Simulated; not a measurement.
**CuCH₃ (singlet): inputs that go wrong at distance Cu1–C2 = 3.041 Å**

2 inputs are run for CuCH₃ (singlet) as typed; the log has to tell whether the result can be used and what must change.

Method: the settings change from run to run; program: unnamed code, Gaussian basis.

17 further runs of the same task are left out: 17 that didn't finish.

### 1 The system

The geometry derives from a PBE0/def2-TZVP stationary point (not a proven minimum). One bond is set to the value named and the two fragments are kept rigid.

5 atoms, charge 0, spin multiplicity 1.

Atoms are counted from 1 here; the program's logs count them from 0.

Bond lengths: C2–H3 1.091 Å, C2–H4 1.091 Å, C2–H5 1.091 Å. Angles: H3–C2–H4 110.2°, H3–C2–H5 110.2°, H4–C2–H5 110.2°.

### 2 Attempt 1

in.yaml

```yaml
crystal:
  periodic: [false, false, false]
  atoms:
    - {symbol: Cu, position_ang: [-0.595282, 0.004593, 0.003655]}
    - {symbol: C, position_ang: [2.445570, -0.018870, -0.015016]}
    - {symbol: H, position_ang: [2.788128, -1.055014, -0.012026]}
    - {symbol: H, position_ang: [2.805571, 0.499556, 0.875256]}
    - {symbol: H, position_ang: [2.794512, 0.490735, -0.914734]}
basis:
  gaussian: {orbitals: STO-3G, fitting: {mean_field: def2-universal-jkfit}}
hamiltonian: {xc: pbe0}
correlation: {active_space: {window: {electrons: 2, orbitals: 2}}}
accuracy: high
```

On the command line:

```sh
$ dft run in.yaml --threads 1 --pin off --events-out ev --progress --plain --max-ram 2393MiB
```

The program printed:

```text
Error: invalid value for `correlation.active_space`: it starts from restricted Hartree–Fock orbitals; set hamiltonian.xc: hf without magnetization.spin_polarized
```

Wall time 0.03 s (1 thread of Arm Neoverse V1, shared host).

What is wrong: The run was refused. An active space is asked on a functional's orbitals. To mend it, start from Hartree-Fock.

### 3 Attempt 2

in.yaml

```yaml
crystal:
  periodic: [false, false, false]
  atoms:
    - {symbol: Cu, position_ang: [-0.595282, 0.004593, 0.003655]}
    - {symbol: C, position_ang: [2.445570, -0.018870, -0.015016]}
    - {symbol: H, position_ang: [2.788128, -1.055014, -0.012026]}
    - {symbol: H, position_ang: [2.805571, 0.499556, 0.875256]}
    - {symbol: H, position_ang: [2.794512, 0.490735, -0.914734]}
basis:
  gaussian: {orbitals: def2-SVP}
correlation: {method: fic_mrcisd_q, electrons: all, active_space: {window: {electrons: 6, orbitals: 2}}}
```

Same command.

The program printed:

```text
Functional definition: HF
  name "HF"
  cite "Fock, Z. Phys. 61, 126 (1930) doi:10.1007/BF01340294"
  parent pbe
  exchange = exact_x
  correlation = 0
655 factors; integrals over basis functions are off by at most 4.3e-4 eV
mean field evaluation 1: about -45661.3570 eV, gradient 4.9e1 eV
mean field evaluation 2: about -45661.3764 eV, gradient 4.9e1 eV
mean field evaluation 4: about -45665.5933 eV, gradient 2.5e0 eV
mean field evaluation 8: about -45665.6568 eV, gradient 2.0e-1 eV
mean field -45665.65714565 eV, -1678.1819468086 hartree, gradient 6.9e-6 eV, S^2 0.000000; 0 other end points of the search recorded, 0 dependent functions left out; unrestricted orbitals would lower it
reference -45665.65714565 eV, -1678.1819468086 hartree; 19, 19 occupied and 41, 41 virtual orbitals, 655 factors
Error: 6 electrons in 2 orbitals form no window around the highest filled level of the reference
```

It took 0.45 s on 1 thread of Arm Neoverse V1, shared host.

Diagnosis: The run stopped with an error. The active window can't be built from these electrons and orbitals. To mend it, choose counts that fit the spin, the electrons and the basis.

### 4 How the runs ended

```
attempt                   level                ended                                                               cause    time
      1      CASSCF(2,2)/STO-3G              refused                 an active space is asked on a functional's orbitals  0.03 s
      2  MRCISD+Q(6,2)/def2-SVP  stopped by an error  the active window can't be built from these electrons and orbitals  0.45 s
```

1 refused, 1 stopped by an error.
